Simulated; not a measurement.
# GaAs: B on a As site, part 2 of 3

What does B on a As site do to the electrons of GaAs (P6_3mc host)? The defect is relaxed in a supercell and its densities are compared with the perfect crystal's.

DFT PBE, scalar-relativistic, plane waves, PAW.

## Step 3: Relaxing the defect cell

Atoms within 3.2 Å of the site are nudged at random by about 0.03 Å, and the nearest get small starting moments, so that symmetry and spin can break.

input.yaml, as its differences from that of step 2:

```diff
@@ -6,3 +6,3 @@
   atoms:
-    - { symbol: Ga, position: [0.166659, 0.833325, 0.0] }
+    - { symbol: Ga, position: [0.1692055186, 0.8336429984, 0.0024832687], spin: 0.5 }
     - { symbol: Ga, position: [0.666659, 0.333325, 0.0] }
@@ -19,5 +19,5 @@
     - { symbol: Ga, position: [0.083325, 0.416659, 0.0] }
-    - { symbol: Ga, position: [0.583325, 0.916659, 0.0] }
+    - { symbol: Ga, position: [0.5811622831, 0.9156557619, -0.0018844444], spin: 0.5 }
     - { symbol: Ga, position: [0.749991, 0.583325, 0.833333] }
-    - { symbol: Ga, position: [0.249991, 0.083325, 0.833333] }
+    - { symbol: Ga, position: [0.2479873012, 0.0845404918, 0.8285011338], spin: 0.5 }
     - { symbol: Ga, position: [0.416659, 0.749993, 0.666667] }
@@ -28,5 +28,5 @@
     - { symbol: Ga, position: [0.249991, 0.583325, 0.333333] }
-    - { symbol: Ga, position: [0.416659, 0.249993, 0.166667] }
+    - { symbol: Ga, position: [0.4203017343, 0.2456706518, 0.168687831], spin: 0.5 }
     - { symbol: Ga, position: [0.916659, 0.749993, 0.166667] }
-    - { symbol: As, position: [0.353675, 0.020341, 0.0] }
+    - { symbol: B, position: [0.356628508, 0.0201472532, 0.0001001526], spin: 0.5 }
     - { symbol: As, position: [0.853675, 0.520341, 0.0] }
@@ -54,2 +54,4 @@
     - { symbol: As, position: [0.103675, 0.937009, 0.166667] }
+magnetization:
+  spin_polarized: true
 basis:
@@ -67,5 +69,10 @@
   stress: false
-  eigenvalues: true
+  eigenvalues: false
   bader: false
-  write_density: true
+  write_density: false
   volumetric_format: npy
+  populations: true
+relax:
+  adjacent_minimum: "off"
+  max_steps: 30
+  f_tol: 0.05
```

On the command line:

```sh
> dft run input.yaml --threads 8 --pin off --max-ram 16384MiB --backend cpu --events-out ev --progress --plain --runs-dir out
```

The program printed:

```text
settings of this run that can trade accuracy for cost: output.eigenvalues: false. Do not mix this run's numbers with those of runs without the same settings; the input reference describes each key
Warning: RAYON_NUM_THREADS=8 ignored (pool sized by the plan → 8); use --threads N
Engine: dft, aarch64-unknown-linux-gnu
Pseudopotentials: kind: paw
Pseudopotential: Ga, paw, valence charge 13, recommended cutoff 420 eV (normal), Ga.paw
Pseudopotential: B, paw, valence charge 3, recommended cutoff 420 eV (normal), B.paw
Pseudopotential: As, paw, valence charge 15, recommended cutoff 420 eV (normal), As.paw
Functional definition: PBE
  parameter kappa = 0.804
  parameter beta = 0.06672455060314922
  exchange = pbe_x(kappa = kappa, mu = beta*pi^2/3)
  correlation = pbe_c(beta = beta)
Crystal: 48 atoms, lattice volume = 1091.611 Å³
Basis set: ecut = 420 eV, 21217 PW (Γ), exchange–correlation on 128×128×192 points (8 copies of the dense FFT grid, shifted against one another)
Bands: 398, of which v1, the nominal top of the filled ones, is band 330 counted from 1 (329 counted from 0)
Symmetry: 1 space group operations
Space group: P1 (ITA 1), of the structure as read, at distance tolerance 1.0e-4 Å
Magnetic group: BNS 1.1 (UNI 1), of the structure as read, at distance tolerance 1.0e-4 Å
k-points: 8
Non-local potential: Ga, projectors of the file, l = 0: 2, l = 1: 2, l = 2: 3, l = 3: 1
Non-local potential: B, projectors of the file, l = 0: 2, l = 1: 2, l = 2: 1
Non-local potential: As, projectors of the file, l = 0: 2, l = 1: 2, l = 2: 3, l = 3: 1
PAW form: soft (Blöchl's): semilocal exchange-correlation on the pseudo side does not see the compensation charge
PAW one-centre angular grid: Ga, 590 points (default); XC on 64 Gauss nodes
PAW one-centre angular grid: B, 110 points (default); XC on 64 Gauss nodes
PAW one-centre angular grid: As, 590 points (default); XC on 64 Gauss nodes
Initial density: superposition of atomic densities (chi_scale 0.1, normalization cell)
Starting moments: Σ|m| = 2.5 μB on 5 of 48 sites
Initial wavefunctions: pseudopotential atomic-orbital guess
Functional: x = pbe(κ = 0.804, μ = 0.2195149727645171), c = pbe(β = 0.06672455060314922)
iter 1 solved again at ethr=2.76e-3 eV; its pass at ethr=3.10e-3 eV (dr2=1.82e1 eV) is discarded
SCF iter   1: F=—  HF=-202654.672482 eV  |F-HF|=—  |Δ(HF+E_count)|=         —  Δρ=2.32e-2 (↑2.28e-2 ↓2.32e-2)  dr2=1.82e1  dr2_m=1.98e0  M=0.838 μB ∫|m|=0.876 μB  β_m=0.30  ethr=2.76e-3  ⟨swp⟩=1.1  Hψ=31425  notcnv=0
preconditioner: auto → Kerker (q_TF=auto, 2.509 Å⁻¹)  [metal: Δε(μ)=0.027 eV  Ē_g=13.967 eV  σ=0.050 eV  W_gap=0.30  n_scr=300 (ndim 8)  ℏωp=23.3 eV  f_vac=0.014  D(μ)=7.61/eV (n_scr^D=32)]
spin=Collinear: Kerker preconditioning applied to the charge; magnetization (m = ρ↑ − ρ↓) channel mixes plain (no charge-response kernel on spin).
SCF iter   2: F=—  HF=-202652.939777 eV  |F-HF|=—  |Δ(HF+E_count)|=    1.73e0  Δρ=1.76e-2 (↑1.69e-2 ↓1.76e-2)  dr2=1.01e1  dr2_m=9.88e-1  M=0.886 μB ∫|m|=0.914 μB  β_m=0.30  ethr=2.76e-3  ⟨swp⟩=2.0  Hψ=7322  notcnv=0
SCF iter   3: F=—  HF=-202651.242478 eV  |F-HF|=—  |Δ(HF+E_count)|=    1.70e0  Δρ=8.28e-3 (↑7.79e-3 ↓8.28e-3)  dr2=9.87e-1  dr2_m=4.95e-1  M=0.979 μB ∫|m|=0.997 μB  β_m=0.30  ethr=1.53e-3  ⟨swp⟩=2.2  Hψ=8852  notcnv=0  defer=888
SCF iter   4: F=—  HF=-202651.143731 eV  |F-HF|=—  |Δ(HF+E_count)|=   9.87e-2  Δρ=5.76e-3 (↑5.76e-3 ↓5.27e-3)  dr2=3.21e-1  dr2_m=2.47e-1  M=0.959 μB ∫|m|=0.980 μB  β_m=0.30  ethr=1.50e-4  ⟨swp⟩=2.0  Hψ=9004  notcnv=0  defer=890
SCF iter   5: F=—  HF=-202651.198794 eV  |F-HF|=—  |Δ(HF+E_count)|=   5.51e-2  Δρ=3.89e-3 (↑3.89e-3 ↓3.71e-3)  dr2=1.36e-1  dr2_m=1.24e-1  M=0.927 μB ∫|m|=0.953 μB  β_m=0.30  ethr=4.87e-5  ⟨swp⟩=2.0  Hψ=6716  notcnv=0  defer=890
SCF iter   6: F=—  HF=-202651.229670 eV  |F-HF|=—  |Δ(HF+E_count)|=   3.09e-2  Δρ=2.76e-3 (↑2.47e-3 ↓2.76e-3)  dr2=7.13e-2  dr2_m=6.19e-2  M=0.923 μB ∫|m|=0.952 μB  β_m=0.30  ethr=2.06e-5  ⟨swp⟩=2.0  Hψ=8926  notcnv=0  defer=890
SCF iter   7: F=—  HF=-202651.256360 eV  |F-HF|=—  |Δ(HF+E_count)|=   2.67e-2  Δρ=1.80e-3 (↑1.79e-3 ↓1.80e-3)  dr2=6.04e-3  dr2_m=3.11e-2  M=0.949 μB ∫|m|=0.980 μB  β_m=0.30  ethr=1.08e-5  ⟨swp⟩=3.0  Hψ=11607  notcnv=0  defer=890
SCF iter   8: F=—  HF=-202651.259120 eV  |F-HF|=—  |Δ(HF+E_count)|=   2.76e-3  Δρ=1.28e-3 (↑1.28e-3 ↓1.27e-3)  dr2=4.37e-3  dr2_m=1.56e-2  M=0.949 μB ∫|m|=0.982 μB  β_m=0.30  ethr=9.15e-7  ⟨swp⟩=3.0  Hψ=11586  notcnv=0  defer=946
SCF iter   9: F=—  HF=-202651.263003 eV  |F-HF|=—  |Δ(HF+E_count)|=   3.88e-3  Δρ=9.05e-4 (↑9.05e-4 ↓8.78e-4)  dr2=1.16e-3  dr2_m=7.87e-3  M=0.946 μB ∫|m|=0.982 μB  β_m=0.30  ethr=6.63e-7  ⟨swp⟩=2.0  Hψ=10707  notcnv=0  defer=946
Mixer restart at iter 9: flushing history
spin-set hold released at iteration 9 (site moments contracting): the magnetisation degrees of freedom join the quasi-Newton model from the next iteration; the mixer history was flushed
SCF iter  10: F=—  HF=-202651.263621 eV  |F-HF|=—  |Δ(HF+E_count)|=   6.19e-4  Δρ=6.45e-4 (↑6.45e-4 ↓6.27e-4)  dr2=1.06e-3  dr2_m=3.99e-3  M=0.947 μB ∫|m|=0.985 μB  β_m=0.65  ethr=1.76e-7  ⟨swp⟩=2.0  Hψ=6909  notcnv=0  defer=946
SCF iter  11: F=—  HF=-202651.264834 eV  |F-HF|=—  |Δ(HF+E_count)|=   1.21e-3  Δρ=9.91e-5 (↑4.52e-5 ↓9.91e-5)  dr2=7.00e-4  dr2_m=3.05e-5  M=0.949 μB ∫|m|=0.994 μB  β_m=0.68  ethr=1.61e-7  ⟨swp⟩=2.3  Hψ=7277  notcnv=0  defer=946
SCF iter  12: F=—  HF=-202651.264896 eV  |F-HF|=—  |Δ(HF+E_count)|=   6.18e-5  Δρ=6.39e-5 (↑2.85e-5 ↓6.39e-5)  dr2=4.86e-4  dr2_m=1.10e-5  M=0.948 μB ∫|m|=0.995 μB  β_m=0.84  ethr=1.06e-7  ⟨swp⟩=2.7  Hψ=9979  notcnv=0  defer=946
SCF iter  13: F=—  HF=-202651.264895 eV  |F-HF|=—  |Δ(HF+E_count)|=   2.41e-7  Δρ=2.44e-5 (↑1.99e-5 ↓2.44e-5)  dr2=8.29e-5  dr2_m=2.04e-6  M=0.946 μB ∫|m|=0.994 μB  β_m=0.75  ethr=7.37e-8  ⟨swp⟩=2.4  Hψ=7422  notcnv=0  defer=946
SCF iter  14: F=—  HF=-202651.264884 eV  |F-HF|=—  |Δ(HF+E_count)|=   1.15e-5  Δρ=2.44e-5 (↑1.39e-5 ↓2.44e-5)  dr2=4.08e-5  dr2_m=1.92e-6  M=0.945 μB ∫|m|=0.993 μB  β_m=0.75  ethr=9.47e-9  ⟨swp⟩=4.0  Hψ=17046  notcnv=0
SCF iter  15: F=—  HF=-202651.264887 eV  |F-HF|=—  |Δ(HF+E_count)|=   3.06e-6  Δρ=1.68e-5 (↑6.20e-6 ↓1.68e-5)  dr2=2.14e-5  dr2_m=8.19e-7  M=0.944 μB ∫|m|=0.992 μB  β_m=0.87  ethr=6.18e-9  ⟨swp⟩=3.0  Hψ=16994  notcnv=0
SCF iter  16: F=-202651.264886 eV  HF=-202651.264889 eV  |F-HF|=3.25e-6  |Δ(HF+E_count)|=   2.18e-6  Δρ=4.10e-6 (↑4.10e-6 ↓3.85e-6)  dr2=4.24e-6  dr2_m=4.01e-8  M=0.944 μB ∫|m|=0.991 μB  ethr=3.25e-9  ⟨swp⟩=3.2  Hψ=13560  notcnv=0
SCF 1 converged in 16 iterations: F = -202651.264886 eV  dr2 = 4.24e-6
relax step   1: F+E_penalty+E_count = -202651.26488587 eV  Δ(F+E_penalty+E_count) = +0.000e0 eV  max|allowed force component| = 2.110e0 eV/Å  Δτ_max = 0.0000 Å  (16 SCF iters, dr2 threshold 6.25e-5 eV, accepted)
[... 18 lines left out ...]
relax step   2: F+E_penalty+E_count = -202652.49257475 eV  Δ(F+E_penalty+E_count) = -1.228e0 eV  max|allowed force component| = 1.263e0 eV/Å  Δτ_max = 0.1949 Å  (9 SCF iters, dr2 threshold 1.00e-4 eV, accepted)
[... 13 lines left out ...]
relax step   3: F+E_penalty+E_count = -202653.05837963 eV  Δ(F+E_penalty+E_count) = -5.658e-1 eV  max|allowed force component| = 3.629e-1 eV/Å  Δτ_max = 0.1950 Å  (8 SCF iters, dr2 threshold 9.97e-5 eV, accepted)
[... 11 lines left out ...]
relax step   4: F+E_penalty+E_count = -202653.08759594 eV  Δ(F+E_penalty+E_count) = -2.922e-2 eV  max|allowed force component| = 1.578e-1 eV/Å  Δτ_max = 0.0740 Å  (7 SCF iters, dr2 threshold 1.09e-5 eV, accepted)
[... 13 lines left out ...]
relax step   5: F+E_penalty+E_count = -202653.09557674 eV  Δ(F+E_penalty+E_count) = -7.981e-3 eV  max|allowed force component| = 3.964e-2 eV/Å  Δτ_max = 0.0234 Å  (9 SCF iters, accepted)
SCF converged after 9 iterations
Magnetization: 0.0000 μB (330.0000 up, 330.0000 down)
Absolute magnetization: 0.0000 μB (∫|ρ↑−ρ↓|, with the PAW one-centre terms)
Spin contamination: 0.0000 ħ² per cell (⟨S²⟩ above its minimum at these occupations)
Per-site moments (μB) at R_I (Å): [(-2.9273309539452162e-8, 0.8647292400204364), (4.46797768820961e-8, 1.0134057097002045), (-1.4318486244858856e-8, 1.0152416178907901), (2.6644912614616815e-9, 1.01391762908797), (3.3030438076092556e-8, 1.013358330467636), (-4.662556373645636e-9, 1.014868467470487), (7.56641149655668e-9, 1.012999071331078), (-1.7896408832165324e-9, 1.0130357371644458), (3.332495315685585e-8, 1.0133867694618917), (-3.910811875944958e-9, 1.014456382164036), (-7.611764831568868e-9, 1.0138064331148167), (8.370481210203955e-10, 1.015097855274307), (-1.7513418052132853e-8, 1.012559078438742), (2.7522288095629648e-8, 0.8630664235478019), (6.954810414140348e-9, 1.0120614873010032), (2.0267997882047326e-7, 0.8642173278534554), (1.0924115234061762e-9, 1.0126721548966986), (3.445868473634686e-8, 1.0154938166305696), (5.801435336333679e-8, 1.0164346277592857), (5.93585981955128e-8, 1.0163137911533648), (-1.8545818001154065e-10, 1.012971422927512), (3.6342222553347546e-8, 1.0156190485582555), (1.9079723527014887e-7, 0.8636604525471611), (4.3262116763174715e-9, 1.011967639737554), (2.342961422972908e-6, 0.8630664235478019), (5.040192880779879e-8, 1.011967639737554), (3.13987953189654e-7, 1.0143285256088281), (4.7542204738598864e-7, 1.0126721548966986), (2.593257849390015e-7, 1.0196895653294795), (7.252728319466504e-7, 1.0149097392245212), (3.296960896842961e-7, 1.0164296485349824), (3.625971567420857e-7, 1.0160492611341163), (2.663519047403817e-7, 1.020016364803653), (7.523958449951105e-7, 1.0148380888706545), (4.761555553170091e-7, 1.012971422927512), (3.23783069704377e-7, 1.014343820702787), (3.040200198234985e-7, 1.0138064331148167), (1.7522528411599492e-7, 1.014165392103384), (5.965558979895032e-7, 1.014868467470487), (2.2294532888118724e-7, 1.013358330467636), (2.380508891854585e-7, 1.0130357371644458), (2.4589228642678154e-7, 1.0134184247623237), (3.130134724710514e-7, 1.0161619681083203), (3.231297724655216e-7, 1.01578070758194), (2.1932104753917908e-7, 1.012999071331078), (2.5725572339444674e-7, 1.0132737998549373), (2.559407554836488e-7, 1.0133867694618917), (5.661323535676113e-7, 1.014456382164036)]
Free energy (F): -202653.095577 eV
Harris-Foulkes:  -202653.095577 eV  (|F-HF|=3.87e-9)
Internal energy: -202653.078707 eV  (E = F + TS)
E sigma→0 (E₀):  -202653.087142 eV
Entropy (-TS):   -0.016870 eV (-0.351 meV/atom)
Fermi energy:    7.570410 eV
--- Per-component energies (eV) ---
  E_band       = -7401.161426
  E_kinetic    = 5191.158890
  E_local      = -92832.426865  (includes V_loc(G=0)·N_el)
  E_nonlocal   = -5220.287627
  E_hartree    = 46622.467065
  E_xc         = -3507.184650
  E_vxc        = -3246.363361  (∫ρ·V_xc dr)
  E_paw        = -90022.085994  (= ΣΔE_a)
  E_vpaw       = -4538.178269  (= ΣTr[D̂ρ^β])
  E_aug_tail   = -0.002786  (compensation charges beyond the density's cutoff)
  E_ewald      = -62884.716741
  E_smearing   = -0.016870  (= −TS)
  E_closure    = -0.000000  (closes the sum)
  Σ components = -202653.095577   (vs F -202653.095577, Δ=0.00e0)
--- Forces (eV/Å), atoms counted from 1 ---
  atom   1  Ga    -0.00441164     0.00905127     0.02389033
  atom   2  Ga    -0.00069218    -0.01044382    -0.00635766
  atom   3  Ga    -0.00770530    -0.01399707     0.00896625
  atom   4  Ga     0.00602252    -0.00522472     0.01728962
  atom   5  Ga    -0.01124574    -0.00421495     0.01150167
  atom   6  Ga    -0.00856125    -0.01024330     0.00531856
  atom   7  Ga     0.00129253    -0.00441778     0.01209507
  atom   8  Ga     0.00147973     0.00118123     0.01215476
  atom   9  Ga     0.00882330     0.01298622     0.01476704
  atom  10  Ga    -0.00179753     0.00201530     0.00345789
  atom  11  Ga     0.01174138    -0.00745971     0.01605968
  atom  12  Ga    -0.00239943     0.01596168     0.01656811
  atom  13  Ga     0.00715928    -0.00538804    -0.01654154
  atom  14  Ga    -0.00602484     0.00619326     0.00513705
  atom  15  Ga     0.00931570    -0.00357456    -0.00481367
  atom  16  Ga    -0.00321789    -0.02379222    -0.00484637
  atom  17  Ga     0.00432540     0.00041339     0.00753416
  atom  18  Ga    -0.01184405     0.00398423    -0.00879224
  atom  19  Ga     0.01427314     0.00973860    -0.00087800
  atom  20  Ga    -0.01339824    -0.00610744    -0.00609365
  atom  21  Ga     0.01038603     0.00839816     0.01192922
  atom  22  Ga    -0.00905463     0.00284654    -0.01366669
  atom  23  Ga     0.00324566     0.01151261     0.00668577
  atom  24  Ga     0.00111122    -0.00856477    -0.01817126
  atom  25  B      0.00235401     0.00212197    -0.01160041
  atom  26  As    -0.01605375     0.01609820     0.03963633
  atom  27  As     0.00193157    -0.00745117    -0.00257183
  atom  28  As    -0.01892810     0.01347794    -0.01363315
  atom  29  As     0.00857324    -0.00177354     0.00877551
  atom  30  As    -0.01072709    -0.00423381    -0.00550647
  atom  31  As     0.01625406     0.00648277     0.00083693
  atom  32  As    -0.00005724    -0.03119836    -0.00551889
  atom  33  As     0.00009631     0.00706331     0.01001066
  atom  34  As     0.00653964     0.00340098    -0.00799599
  atom  35  As    -0.01608712     0.00578034    -0.01229511
  atom  36  As     0.00612759     0.00386976    -0.00621734
  atom  37  As    -0.00478309     0.00464987     0.00907350
  atom  38  As     0.00213420     0.00430572    -0.00765984
  atom  39  As     0.00175407     0.00586041     0.00630890
  atom  40  As     0.01429554    -0.00799501    -0.01107319
  atom  41  As    -0.00504746     0.00550388    -0.02489526
  atom  42  As     0.00017574    -0.00079657    -0.00869907
  atom  43  As    -0.00294081    -0.01547268    -0.00779572
  atom  44  As     0.01286645     0.01312531    -0.00691566
  atom  45  As    -0.00914352    -0.00033939    -0.03332297
  atom  46  As     0.00385782     0.00302818    -0.00615285
  atom  47  As     0.00749780    -0.00426864    -0.00885477
  atom  48  As     0.00048148    -0.00208895     0.01287446
  max |Σ_I F_I| component: 5.47e-6 eV/Å
--- Relaxed structure (5 steps of the walk, 5 accepted, 0 SCFs on fresh bases) ---
  F+E_penalty+E_count = -202653.09557674 eV   max|allowed force component| = 3.964e-2 eV/Å
  atoms:
    - { symbol: Ga, position: [0.19494210779536425, 0.8611429233233339, 2.7061879938200528e-5] }
    - { symbol: Ga, position: [0.6666941557513499, 0.3338861434202435, -0.00022694890344401863] }
    - { symbol: Ga, position: [0.8340964977950236, 1.001737286643585, 0.8355216869390997] }
    - { symbol: Ga, position: [0.33564775566560595, 0.50069148778973, 0.8358043905569128] }
    - { symbol: Ga, position: [0.49915869316446193, 0.16794169788549315, 0.6693424917002376] }
    - { symbol: Ga, position: [1.000878781892614, 0.669902264875099, 0.668500023489033] }
    - { symbol: Ga, position: [0.16532937639510645, 0.3335254305687363, 0.500017646483515] }
    - { symbol: Ga, position: [0.6652211716392546, 0.8334182631990027, 0.49985010877555314] }
    - { symbol: Ga, position: [0.8296232251925588, 0.498692672812403, 0.33057400347458954] }
    - { symbol: Ga, position: [0.33231643559772134, 1.0013736471544465, 0.3313196977656798] }
    - { symbol: Ga, position: [0.4998171885685666, 0.6647987199783717, 0.16408858759371928] }
    - { symbol: Ga, position: [0.9986254582180512, 0.16602008952239716, 0.164349226262427] }
    - { symbol: Ga, position: [0.08542893097080725, 0.4169353771592157, -5.697528788251027e-5] }
    - { symbol: Ga, position: [0.5508712463785748, 0.9316177427149117, 2.4108800077582426e-5] }
    - { symbol: Ga, position: [0.7528021841044514, 0.5881549095187175, 0.8355420398668906] }
    - { symbol: Ga, position: [0.2660061804054344, 0.07499877314025477, 0.8580084895955387] }
    - { symbol: Ga, position: [0.41629104130123173, 0.7488120302965746, 0.6689397149301057] }
    - { symbol: Ga, position: [0.919554734692428, 0.2488798580580095, 0.669040849144431] }
    - { symbol: Ga, position: [0.08525735608617008, 0.9158650177157146, 0.5020908955858487] }
    - { symbol: Ga, position: [0.5834580684508626, 0.41359539004923207, 0.49799214413787984] }
    - { symbol: Ga, position: [0.747226931642712, 0.08020648658750623, 0.3310662651160389] }
    - { symbol: Ga, position: [0.25055253734673527, 0.5797704870691711, 0.33079330197054224] }
    - { symbol: Ga, position: [0.4079071631138572, 0.21664675968232294, 0.1416455661481799] }
    - { symbol: Ga, position: [0.9173752632181544, 0.752691517755623, 0.16464425327100524] }
    - { symbol: B, position: [0.35451135898097097, 0.019681297800017483, -0.0001564353182667011] }
    - { symbol: As, position: [0.8549305275390359, 0.5197966696098473, 9.957222977502456e-5] }
    - { symbol: As, position: [0.027377798909134, 0.18391900335429823, 0.8353658904178306] }
    - { symbol: As, position: [0.5226005725316103, 0.6925016302391189, 0.838747527710098] }
    - { symbol: As, position: [0.6875989833038036, 0.35444512701464426, 0.6681387241113155] }
    - { symbol: As, position: [0.18975265081149129, 0.8590830546062784, 0.6725997241295457] }
    - { symbol: As, position: [0.3535286590323254, 0.5197543644460484, 0.49999235907401046] }
    - { symbol: As, position: [0.853237186948419, 0.01981717084768672, 0.499768558706445] }
    - { symbol: As, position: [0.019657002691042397, 0.6863236054631647, 0.33206317931549234] }
    - { symbol: As, position: [0.5169201160713013, 0.1866436498903055, 0.32722581253490446] }
    - { symbol: As, position: [0.6838366832320502, 0.8538810491196376, 0.1613205443341588] }
    - { symbol: As, position: [0.1920690388709363, 0.34842217939793296, 0.16447675101408665] }
    - { symbol: As, position: [0.267391741368148, 0.6111206351616415, -2.9006906868814242e-5] }
    - { symbol: As, position: [0.7635787262643925, 0.10016055537280066, -6.161826419132099e-6] }
    - { symbol: As, position: [0.944605776629716, 0.7745745549364109, 0.8389031451257725] }
    - { symbol: As, position: [0.43240772068957634, 0.2664243748651431, 0.835196591524811] }
    - { symbol: As, position: [0.6034933594845315, 0.9365174087294378, 0.6675882204922579] }
    - { symbol: As, position: [0.1043210752219295, 0.43791036699181585, 0.6680510180187418] }
    - { symbol: As, position: [0.2704807342022402, 0.10304209205960511, 0.49975601719318496] }
    - { symbol: As, position: [0.7706478679125561, 0.6032433935712938, 0.5001795815832965] }
    - { symbol: As, position: [0.935927906870315, 0.2690559645922117, 0.33226695313313376] }
    - { symbol: As, position: [0.43621809513122783, 0.7698465167502632, 0.33184558194220537] }
    - { symbol: As, position: [0.5971951848349752, 0.4309920321974234, 0.1645376988395809] }
    - { symbol: As, position: [0.10560509228117082, 0.9355524831628763, 0.1610574650249903] }
--- Löwdin populations: 48 sites ---
  site symbol       q [e]    m [muB]
     0     Ga     12.8305    -0.0000
     1     Ga     12.9466     0.0000
     2     Ga     12.9445    -0.0000
     3     Ga     12.9443    -0.0000
     4     Ga     12.9416     0.0000
     5     Ga     12.9445    -0.0000
     6     Ga     12.9410    -0.0000
     7     Ga     12.9407    -0.0000
     8     Ga     12.9416     0.0000
     9     Ga     12.9444    -0.0000
    10     Ga     12.9444    -0.0000
    11     Ga     12.9444    -0.0000
    12     Ga     12.9453    -0.0000
    13     Ga     12.8351    -0.0000
    14     Ga     12.9410    -0.0000
    15     Ga     12.8326     0.0000
    16     Ga     12.9441    -0.0000
    17     Ga     12.9409     0.0000
    18     Ga     12.9395     0.0000
    19     Ga     12.9394     0.0000
    20     Ga     12.9443    -0.0000
    21     Ga     12.9408     0.0000
    22     Ga     12.8323     0.0000
    23     Ga     12.9409    -0.0000
    24      B      3.6761     0.0000
    25     As     14.9970     0.0000
    26     As     15.0069     0.0000
    27     As     15.0057     0.0000
    28     As     15.0074     0.0000
    29     As     15.0067     0.0000
    30     As     15.0052     0.0000
    31     As     15.0050     0.0000
    32     As     15.0075     0.0000
    33     As     15.0067     0.0000
    34     As     15.0060     0.0000
    35     As     15.0069     0.0000
    36     As     15.0076     0.0000
    37     As     15.0084     0.0000
    38     As     15.0073     0.0000
    39     As     15.0091     0.0000
    40     As     15.0059     0.0000
    41     As     15.0055     0.0000
    42     As     15.0056     0.0000
    43     As     15.0053     0.0000
    44     As     15.0061     0.0000
    45     As     15.0055     0.0000
    46     As     15.0093     0.0000
    47     As     15.0071     0.0000
  spilling = 0.001508 (of n_electrons = 660.000000)
settings of this run that can trade accuracy for cost: output.eigenvalues: false. Do not mix this run's numbers with those of runs without the same settings; the input reference describes each key
```

Wall time 8.7 min (8 threads of Arm Neoverse V2, shared host); peak memory 12 GiB.

```tsv
step	energy from step 1 (eV)	largest force component (eV/Å)
1	0.000	2.110
2	-1.228	1.263
3	-1.793	0.363
4	-1.823	0.158
5	-1.831	0.040
```

[end of part 2 of 3]
